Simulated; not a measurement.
# AsH₂ (doublet): one geometry, many settings at scale of all distances = 0.896

What do other methods and options give for AsH₂ (doublet) at this geometry, and how long do they take?

Method: the settings change from run to run; program: unnamed code, Gaussian basis.

22 further runs of the same task are left out: 4 for a known fault of the program, 12 that didn't finish, 6 set aside as unsound or not needed.

### 1 The system

The geometry derives from a PBE0/def2-TZVP stationary point (not a proven minimum). All distances are scaled together. No spin-orbit coupling is included. 

3 atoms, charge 0, spin multiplicity 2.

Atoms are counted from 1 here; the program's logs count them from 0.

Bond lengths: As1–H2 1.368 Å, As1–H3 1.368 Å. Angles: H2–As1–H3 90.7°.

### 2 HF/cc-pVDZ

Input file in.yaml:

```yaml
crystal:
  periodic: [false, false, false]
  atoms:
    - {symbol: As, position_ang: [0.000000, -0.025181, 0.000000]}
    - {symbol: H, position_ang: [0.000000, 0.935872, -0.972963]}
    - {symbol: H, position_ang: [0.000000, 0.935865, 0.972970]}
basis:
  gaussian: {orbitals: cc-pVDZ}
magnetization: {spin_polarized: false, initial_magnetization: 1}
hamiltonian: {xc: hf}
output: {orbitals: {seedname: orbitals}}
```

The run is started by

```console
> dft run in.yaml --threads 1 --pin off --events-out ev --progress --plain --max-ram 2393MiB
```

What it wrote:

```text
Functional definition: HF
  name "HF"
  cite "Fock, Z. Phys. 61, 126 (1930) doi:10.1007/BF01340294"
  parent pbe
  exchange = exact_x
  correlation = 0
415 factors; integrals over basis functions are off by at most 1.0e-3 eV
mean field evaluation 1: about -60824.9278 eV, gradient 7.5e0 eV
mean field evaluation 2: about -60824.9292 eV, gradient 7.6e0 eV
mean field evaluation 4: about -60825.2354 eV, gradient 4.2e-1 eV
mean field evaluation 8: about -60825.2367 eV, gradient 6.3e-6 eV
mean field -60825.23670683 eV, -2235.2862201497 hartree, gradient 7.7e-6 eV, S^2 0.750000; 0 other end points of the search recorded, 0 dependent functions left out
reference -60825.23670683 eV, -2235.2862201497 hartree; 18, 17 occupied and 19, 20 virtual orbitals, 415 factors
Total energy: -60825.23670683 eV, -2235.2862201497 hartree
```

Run time: 0.39 s. Hardware: 1 thread of Arm Neoverse V1, shared host.

### 3 NEVPT4(SD)(3,4)/cc-pVDZ

Changes to in.yaml since step 2:

```diff
@@ -9,3 +9,2 @@
 magnetization: {spin_polarized: false, initial_magnetization: 1}
-hamiltonian: {xc: hf}
-output: {orbitals: {seedname: orbitals}}
+correlation: {method: fic_nevpt4_sd, electrons: valence, active_space: {window: {electrons: 3, orbitals: 4}}}
```

The command is unchanged.

What it wrote, cut to the lines that bear on the results:

```text
Functional definition: HF
  name "HF"
  cite "Fock, Z. Phys. 61, 126 (1930) doi:10.1007/BF01340294"
  parent pbe
[...]
415 factors; integrals over basis functions are off by at most 1.0e-3 eV
[...]
mean field -60825.23670683 eV, -2235.2862201497 hartree, gradient 5.2e-6 eV, S^2 0.750000; 0 other end points of the search recorded, 0 dependent functions left out
reference -60825.23670683 eV, -2235.2862201497 hartree; 18, 17 occupied and 19, 20 virtual orbitals, 415 factors
state -60825.76218594 eV, -2235.3055311508 hartree
state -60825.76218594 eV, -2235.3055311508 hartree; corrected -60829.09340641 eV, -2235.4279512450 hartree
state -60825.68874778 eV, -2235.3028323485 hartree
state -60825.68874778 eV, -2235.3028323485 hartree; corrected -60829.07423914 eV, -2235.4272468609 hartree
state -60825.76218594 eV, -2235.3055311508 hartree; corrected -60829.09340641 eV, -2235.4279512450 hartree
Total energy: -60829.09340641 eV, -2235.4279512450 hartree
```

It took 3.1 s on 1 thread of Arm Neoverse V1, shared host.

From the report: 12 determinants; active occupations 1.98, 1.00, 0.02, 0.00.

### 4 CCSD(T)/cc-pVDZ

Input file in.yaml:

```yaml
crystal:
  periodic: [false, false, false]
  atoms:
    - {symbol: As, position_ang: [0.000000, -0.025181, 0.000000]}
    - {symbol: H, position_ang: [0.000000, 0.935872, -0.972963]}
    - {symbol: H, position_ang: [0.000000, 0.935865, 0.972970]}
basis:
  gaussian: {orbitals: cc-pVDZ}
magnetization: {spin_polarized: true, initial_magnetization: 1}
hamiltonian: {xc: {name: r2SCAN}}
correlation: {method: ccsd_t, electrons: all}
scf: {lower_state_search: full}
output: {forces: true}
```

Launched as before.

What it wrote, cut to the lines that bear on the results:

```text
Functional definition: r2SCAN
  name "r2SCAN"
  cite "Furness, Kaplan, Ning, Perdew & Sun, J. Phys. Chem. Lett. 11, 8208 (2020) doi:10.1021/acs.jpclett.0c02405"
  cite "Furness, Kaplan, Ning, Perdew & Sun, J. Phys. Chem. Lett. 11, 9248 (2020) doi:10.1021/acs.jpclett.0c03077"
  parent r2scan
[...]
415 factors; integrals over basis functions are off by at most 1.0e-3 eV
[...]
mean field -60871.10185114 eV, -2236.9717331145 hartree, gradient 3.5e-6 eV, S^2 0.754737; 3 other end points of the search recorded, 0 dependent functions left out
reference -60825.03134368 eV, -2235.2786731932 hartree; 18, 17 occupied and 19, 20 virtual orbitals, 415 factors
second order -3.63171907 eV of doubles, -0.26499379 eV of singles
cycle   1  -4.12515400 eV  change   -2.4e-1 eV  update   4.8e-2
[...]
cycle  10  -4.29296316 eV  change   -9.2e-7 eV  update   1.4e-6
perturbative correction -0.10982627 eV, -0.0040360411 hartree
[...]
Total energy: -60829.43413311 eV, -2235.4404727204 hartree
Atom 0 at     0.000000    -0.025181     0.000000 Å, force     0.000000    -5.750922    -0.000021 eV/Å
Atom 1 at     0.000000     0.935872    -0.972963 Å, force     0.000000     2.875472    -3.128208 eV/Å
Atom 2 at     0.000000     0.935865     0.972970 Å, force     0.000000     2.875450     3.128228 eV/Å
Dipole moment:     0.000000     0.145514     0.000001 e Å
```

Run time: 16 s. Hardware: 1 thread of Arm Neoverse V1, shared host.

From the report: ⟨S²⟩ of the determinant 0.755 (pure doublet: 0.75); correlation -4.4028 eV; T1 0.008; largest double amplitude 0.06. The orbitals are Kohn-Sham ones, so correlation energy and T1 don't compare with those on Hartree-Fock orbitals.

### 5 BCCD on UHF/cc-pVDZ

Changes to in.yaml since step 4:

```diff
@@ -9,5 +9,4 @@
 magnetization: {spin_polarized: true, initial_magnetization: 1}
-hamiltonian: {xc: {name: r2SCAN}}
-correlation: {method: ccsd_t, electrons: all}
-scf: {lower_state_search: full}
+hamiltonian: {pseudopotentials: {relativity: scalar}}
+correlation: {method: bccd, electrons: all}
 output: {forces: true}
```

Launched as before.

What it wrote, cut to the lines that bear on the results:

```text
Functional definition: HF
  name "HF"
  cite "Fock, Z. Phys. 61, 126 (1930) doi:10.1007/BF01340294"
  parent pbe
[...]
416 factors; integrals over basis functions are off by at most 1.0e-3 eV
[...]
mean field -61353.38816301 eV, -2254.6954281706 hartree, gradient 3.0e-6 eV, S^2 0.760902; 1 other end points of the search recorded, 0 dependent functions left out
determinant -61353.38816301 eV, -2254.6954281706 hartree, with singles and doubles -61357.35893730 eV, -2254.8413514341 hartree
determinant -61350.32083678 eV, -2254.5827060106 hartree, with singles and doubles -61354.36442920 eV, -2254.7313052911 hartree
reference -61353.38816301 eV, -2254.6954281706 hartree; 18, 17 occupied and 19, 20 virtual orbitals, 416 factors
second order -3.40056804 eV of doubles, -0.00000000 eV of singles
cycle   1  -3.96628419 eV  change    4.5e-3 eV  update   1.3e-3
[...]
cycle   7  -3.96575734 eV  change   -7.2e-7 eV  update   1.0e-6
[...]
Total energy: -61357.35392036 eV, -2254.8411670649 hartree
Relativity: scalar
Atom 0 at     0.000000    -0.025181     0.000000 Å, force    -0.000000    -5.542418    -0.000020 eV/Å
Atom 1 at     0.000000     0.935872    -0.972963 Å, force    -0.000000     2.771220    -3.009795 eV/Å
Atom 2 at     0.000000     0.935865     0.972970 Å, force    -0.000000     2.771198     3.009815 eV/Å
Dipole moment:     0.000000     0.137888     0.000000 e Å
```

Run time: 9.5 s. Hardware: 1 thread of Arm Neoverse V1, shared host.

From the report: ⟨S²⟩ of the determinant 0.761 (pure doublet: 0.75); correlation -3.9658 eV; largest double amplitude 0.06.

### 6 All runs side by side

Where basis and cores are those of an earlier FCI/cc-pVDZ run (-60828.6834 eV), and the state is the same kind, the miss against it is given.

```tsv
level	correlated	functions	energy (eV)	from FCI (meV)	time
HF/cc-pVDZ		37	-60825.2367	3446.7	0.39 s
NEVPT4(SD)(3,4)/cc-pVDZ	valence	37	-60829.0934		3.1 s
CCSD(T)/cc-pVDZ (on r2SCAN orbitals)	all	37	-60829.4341		16 s
BCCD on UHF/cc-pVDZ (relativity set)	all	37	-61357.3539		9.5 s
```

### 7 Summary of results

```
quantity                                       value
    runs                                           4
quickest                          HF/cc-pVDZ, 0.39 s
 slowest  CCSD(T)/cc-pVDZ (on r2SCAN orbitals), 16 s
```

What this shows: Total energies in different bases, with other cores or another treatment of relativity can't be set against each other. CCSD(T)/cc-pVDZ (on r2SCAN orbitals) took 41 times as long as HF/cc-pVDZ; the jobs differ in more than the method. Hartree-Fock, CASSCF and CASCI lack dynamic correlation by design.
